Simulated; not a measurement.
# BN: a line through a two-coordinate scan, part 2 of 2

How does the energy of BN (R3m, No. 160; 2 atoms in the cell) vary with equal normal strain along x and y, at amplitude of mode 4 (733 cm⁻¹) = 0.050 Å?

DFT LDA+D3(BJ), scalar-relativistic, plane waves, PAW.

## Step 7: The run at (0.050 Å, 1.33 %)

Input file input.yaml:

```yaml
crystal:
  lattice:
    - [1.2574165111, 0.7259697612, 2.9814331897]
    - [-1.2574165111, 0.7259697612, 2.9814331897]
    - [0.0, -1.4519395224, 2.9814331897]
  atoms:
    - { symbol: B, position: [0.0056717851, 0.0056717851, 0.0056717851] }
    - { symbol: "N", position: [0.3280473356, 0.3280473356, 0.3280473356] }
basis:
  ecutwfc: 520.0
kpoints:
  mp_grid: { grid: [12, 12, 12] }
hamiltonian:
  xc: lda
  pseudopotentials: { kind: paw, paw: { folder: soft_1 } }
  dispersion: d3bj
scf:
  occupations: { method: gaussian, width: 0.05 }
output:
  forces: true
  stress: true
  eigenvalues: true
```

Run with:

```sh
$ dft run input.yaml --threads 1 --pin off --max-ram 2048MiB --backend cpu --events-out ev --progress --plain --runs-dir out
```

Standard output (excerpt; [...] marks lines left out):

```text
Warning: <dir> the record states the generating functional pbe (its physics header spells it `PBE`), which answers neither for hamiltonian.xc's functional nor for the lda family's — results may be inconsistent (PPs are generated against a specific XC)
[...]
Warning: the engine holds no damping parameters fitted to this dispersion correction and functional, so the run takes those fitted to pbe (hamiltonian.dispersion, under Limitations)
Warning: RAYON_NUM_THREADS=1 ignored (pool sized by the plan → 1); use --threads N
[...]
Pseudopotentials: kind: paw
Pseudopotential: B, paw, valence charge 3, recommended cutoff 420 eV (normal), <dir>
Pseudopotential: N, paw, valence charge 5, recommended cutoff 420 eV (normal), <dir>
Functional definition: SPW92
[...]
Crystal: 2 atoms, lattice volume = 16.330 Å³
Basis set: ecut = 520 eV, 443 PW (Γ)
Bands: 8, of which v1, the nominal top of the filled ones, is band 4 counted from 1 (3 counted from 0)
Symmetry: 6 space group operations
Space group: R3m (ITA 160), of the structure as read, at distance tolerance 2.5e-5 Å
k-points: 189 of 1728 (time reversal used)
[...]
SCF iter   1: F=—  HF=-527.870284 eV  |F-HF|=—  |Δ(HF+E_count)|=         —  Δρ=1.48e-1  dr2=3.39e0  ethr=3.10e-3  ⟨swp⟩=4.2  Hψ=10071  notcnv=0
[...]
SCF iter   7: F=-526.600753 eV  HF=-526.600753 eV  |F-HF|=2.18e-9  |Δ(HF+E_count)|=   2.12e-7  Δρ=7.32e-6  dr2=5.86e-9  ethr=1.25e-9  ⟨swp⟩=5.6  Hψ=7988  notcnv=0
[...]
SCF converged after 7 iterations
Free energy (F): -526.600753 eV
[...]
E sigma→0 (E₀):  -526.600753 eV
Fermi energy:    7.587405 eV
[...]
--- Forces (eV/Å), atoms counted from 1 ---
  atom   1  B     -0.00000000     0.00000000    -1.07762879
  atom   2  N      0.00000000     0.00000000     1.07752324
[...]
--- Stress (GPa, compression-positive) ---
      -15.621813      -0.000000       0.000000
       -0.000000     -15.621813       0.000000
        0.000000      -0.000000      -2.615207
  P = ⅓ Tr σ = -11.2863 GPa (-112.863 kbar)
--- Band table (eV; the first three rows and the last of 189) ---
  k-point 0: bands = ["-12.1035", "2.3454", "4.3536", "4.3536", "11.2001", "17.0287", "17.0287", "18.4143"]
[...]
```

Run time: 2.2 s. Hardware: 1 thread of Intel Xeon 6975P-C (Granite Rapids), shared host; peak memory 0.37 GiB.

On the map this point reads 69 meV.

## Step 8: Point (0.050 Å, 2.67 %)

Edit input.yaml of step 7 so:

```diff
@@ -2,5 +2,5 @@
   lattice:
-    - [1.2574165111, 0.7259697612, 2.9814331897]
-    - [-1.2574165111, 0.7259697612, 2.9814331897]
-    - [0.0, -1.4519395224, 2.9814331897]
+    - [1.274044737, 0.7355700718, 2.9814331897]
+    - [-1.274044737, 0.7355700718, 2.9814331897]
+    - [0.0, -1.4711401437, 2.9814331897]
   atoms:
```

Run with:

```sh
$ dft run input.yaml --threads 1 --pin off --max-ram 2048MiB --backend cpu --events-out ev --progress --plain --runs-dir out
```

Standard output (excerpt; [...] marks lines left out):

```text
[...]
SCF converged after 7 iterations
Free energy (F): -526.539446 eV
[...]
E sigma→0 (E₀):  -526.539446 eV
Fermi energy:    7.311599 eV
[...]
--- Forces (eV/Å), atoms counted from 1 ---
  atom   1  B      0.00000000     0.00000000    -1.07822574
  atom   2  N     -0.00000000    -0.00000000     1.07810751
[...]
--- Stress (GPa, compression-positive) ---
      -29.228998       0.000000       0.000000
       -0.000000     -29.228998      -0.000000
        0.000000      -0.000000      -2.634403
  P = ⅓ Tr σ = -20.3641 GPa (-203.641 kbar)
--- Band table (eV; the first three rows and the last of 189) ---
  k-point 0: bands = ["-12.1249", "2.3128", "4.0642", "4.0642", "10.9182", "16.4584", "16.4584", "17.6661"]
[...]
```

Run time: 2.1 s. Hardware: 1 thread of Intel Xeon 6975P-C (Granite Rapids), shared host; peak memory 0.38 GiB.

That is 131 meV from the zero.

## Step 9: Variant: symmetry.detect false, mp_grid.grid [10, 10, 10], ecutwfc left out

Edit input.yaml of step 8 so:

```diff
@@ -8,6 +8,5 @@
     - { symbol: "N", position: [0.3280473356, 0.3280473356, 0.3280473356] }
-basis:
-  ecutwfc: 520.0
+  symmetry: { detect: false }
 kpoints:
-  mp_grid: { grid: [12, 12, 12] }
+  mp_grid: { grid: [10, 10, 10] }
 hamiltonian:
@@ -20,3 +19,3 @@
   forces: true
+  eigenvalues: true
   stress: true
-  eigenvalues: true
```

Run with:

```sh
$ dft run input.yaml --threads 1 --pin off --max-ram 2048MiB --backend cpu --events-out ev --progress --plain --runs-dir out
```

Standard output (excerpt; [...] marks lines left out):

```text
Warning: <dir> the record states the generating functional pbe (its physics header spells it `PBE`), which answers neither for hamiltonian.xc's functional nor for the lda family's — results may be inconsistent (PPs are generated against a specific XC)
[...]
Warning: the engine holds no damping parameters fitted to this dispersion correction and functional, so the run takes those fitted to pbe (hamiltonian.dispersion, under Limitations)
Warning: RAYON_NUM_THREADS=1 ignored (pool sized by the plan → 1); use --threads N
[...]
[... 4 set-up lines as earlier in the session ...]
[...]
Crystal: 2 atoms, lattice volume = 16.764 Å³
Basis set: ecut = 420 eV, 327 PW (Γ)
Bands: 8, of which v1, the nominal top of the filled ones, is band 4 counted from 1 (3 counted from 0)
Symmetry: 1 space group operations
k-points: 504 of 1000 (time reversal used)
[...]
SCF iter   1: F=—  HF=-527.687527 eV  |F-HF|=—  |Δ(HF+E_count)|=         —  Δρ=1.40e-1  dr2=3.15e0  ethr=3.10e-3  ⟨swp⟩=4.1  Hψ=26616  notcnv=0
[...]
SCF iter   7: F=-526.535235 eV  HF=-526.535235 eV  |F-HF|=1.33e-8  |Δ(HF+E_count)|=   7.49e-8  Δρ=1.14e-5  dr2=1.70e-8  ethr=1.25e-9  ⟨swp⟩=5.6  Hψ=21230  notcnv=0
[...]
SCF converged after 7 iterations
Free energy (F): -526.535235 eV
[...]
E sigma→0 (E₀):  -526.535235 eV
Fermi energy:    7.312748 eV
[...]
--- Forces (eV/Å), atoms counted from 1 ---
  atom   1  B     -0.00000002     0.00000001    -1.07858618
  atom   2  N      0.00000003    -0.00000003     1.07846458
[...]
--- Stress (GPa, compression-positive) ---
      -29.263932      -0.000000      -0.000000
       -0.000000     -29.263932       0.000000
       -0.000000      -0.000000      -2.631531
  P = ⅓ Tr σ = -20.3865 GPa (-203.865 kbar)
--- Band table (eV; the first three rows and the last of 504) ---
  k-point 0: bands = ["-12.1254", "2.3130", "4.0640", "4.0640", "10.9177", "16.4583", "16.4583", "17.6657"]
[...]
```

Run time: 4.5 s. Hardware: 1 thread of Intel Xeon 6975P-C (Granite Rapids), shared host; peak memory 0.42 GiB.

| run | ending | energy change | pressure (GPa) | gap (eV) | force (eV/Å) | cycles | time |
| --- | --- | --- | --- | --- | --- | --- | --- |
| step 8 | converged | 0 | -20.4 | 3.78 | 1.08 | 7 | 2.1 s |
| variant | converged | +2.1 meV/atom | -20.4 | 3.78 | 1.08 | 7 | 4.5 s |

Changing the use of symmetry, k-point mesh and cutoff moves the energy by +2.1 meV/atom. More than one kind of setting changed, and this run alone doesn't tell their shares apart. Cost: 4.5 s against 2.1 s.

## Step 10: Grid point (0.050 Å, 4.00 %)

Edit input.yaml of step 8 so:

```diff
@@ -2,5 +2,5 @@
   lattice:
-    - [1.274044737, 0.7355700718, 2.9814331897]
-    - [-1.274044737, 0.7355700718, 2.9814331897]
-    - [0.0, -1.4711401437, 2.9814331897]
+    - [1.2905488716, 0.7450987384, 2.9814331897]
+    - [-1.2905488716, 0.7450987384, 2.9814331897]
+    - [0.0, -1.4901974768, 2.9814331897]
   atoms:
```

Run with:

```sh
$ dft run input.yaml --threads 1 --pin off --max-ram 2048MiB --backend cpu --events-out ev --progress --plain --runs-dir out
```

Standard output (excerpt; [...] marks lines left out):

```text
Warning: <dir> the record states the generating functional pbe (its physics header spells it `PBE`), which answers neither for hamiltonian.xc's functional nor for the lda family's — results may be inconsistent (PPs are generated against a specific XC)
[...]
Warning: the engine holds no damping parameters fitted to this dispersion correction and functional, so the run takes those fitted to pbe (hamiltonian.dispersion, under Limitations)
Warning: RAYON_NUM_THREADS=1 ignored (pool sized by the plan → 1); use --threads N
[...]
[... 4 set-up lines as earlier in the session ...]
[...]
Crystal: 2 atoms, lattice volume = 17.201 Å³
Basis set: ecut = 520 eV, 473 PW (Γ)
Bands: 8, of which v1, the nominal top of the filled ones, is band 4 counted from 1 (3 counted from 0)
[... 1 set-up line as earlier in the session ...]
Space group: R3m (ITA 160), of the structure as read, at distance tolerance 2.6e-5 Å
k-points: 189 of 1728 (time reversal used)
[...]
SCF iter   1: F=—  HF=-527.492171 eV  |F-HF|=—  |Δ(HF+E_count)|=         —  Δρ=1.33e-1  dr2=2.95e0  ethr=3.10e-3  ⟨swp⟩=4.1  Hψ=9995  notcnv=0
[...]
SCF iter   7: F=-526.443236 eV  HF=-526.443236 eV  |F-HF|=1.25e-8  |Δ(HF+E_count)|=   2.95e-8  Δρ=1.12e-5  dr2=1.54e-8  ethr=1.25e-9  ⟨swp⟩=5.4  Hψ=7865  notcnv=0
[...]
SCF converged after 7 iterations
Free energy (F): -526.443236 eV
[...]
E sigma→0 (E₀):  -526.443236 eV
Fermi energy:    7.046055 eV
[...]
--- Forces (eV/Å), atoms counted from 1 ---
  atom   1  B      0.00000000    -0.00000000    -1.07006045
  atom   2  N      0.00000000     0.00000000     1.06994812
[...]
--- Stress (GPa, compression-positive) ---
      -40.999097       0.000000      -0.000000
        0.000000     -40.999097      -0.000000
       -0.000000      -0.000000      -2.675253
  P = ⅓ Tr σ = -28.2245 GPa (-282.245 kbar)
--- Band table (eV; the first three rows and the last of 189) ---
  k-point 0: bands = ["-12.1441", "2.2790", "3.7901", "3.7901", "10.6253", "15.9114", "15.9114", "16.9479"]
[...]
```

It took 2.2 s on 1 thread of Intel Xeon 6975P-C (Granite Rapids), shared host; peak memory 0.38 GiB.

That is 227 meV from the zero.

## Step 11: What came out

This closing draws on all 2 parts.

| equal normal strain along x and y (%) | step | energy (meV) | slope (meV per %) | pressure (GPa) | band gap on the k-mesh (eV) | largest force on an atom (eV/Å) |
| --- | --- | --- | --- | --- | --- | --- |
| −4.00 | 3 | 269 | −119 | 41 | 4.15 | 0.965 |
| −2.67 | 4 | 142 | −74 | 25 | 4.07 | 1.012 |
| −1.33 | 5 | 70 | −34 | 11 | 4.00 | 1.046 |
| 0.00 | 6 | 48 | 0 | −1 | 3.93 | 1.067 |
| 1.33 | 7 | 69 | 31 | −11 | 3.85 | 1.078 |
| 2.67 | 8 | 131 | 60 | −20 | 3.78 | 1.078 |
| 4.00 | 10 | 227 | 85 | −28 | 3.71 | 1.070 |

Energies count from the relaxed high-symmetry cell. Slopes come from the forces (and the stress, where the cell changes), not from differences of energies.

| run | outcome |
| --- | --- |
| step 9, run with symmetry.detect false, mp_grid.grid [10, 10, 10], ecutwfc left out (against step 8) | +2.1 meV/atom |

**Reading.** The lowest point of the line is at 0.00 %, 48 meV from the zero. Energies and slopes round the minimum, fitted together, put the minimum at −0.013 %, with a curvature of about 25 meV per %². The highest point computed, at −4.00 %, lies 221 meV above the lowest. This is one cut through a surface in two coordinates; the map's lowest point lies off it. A rigid map gives upper bounds: relaxing the other coordinates can only lower a point.

The gaps are Kohn-Sham values of a semilocal functional, not quasiparticle or optical gaps. Such gaps usually fall short of the measured ones.
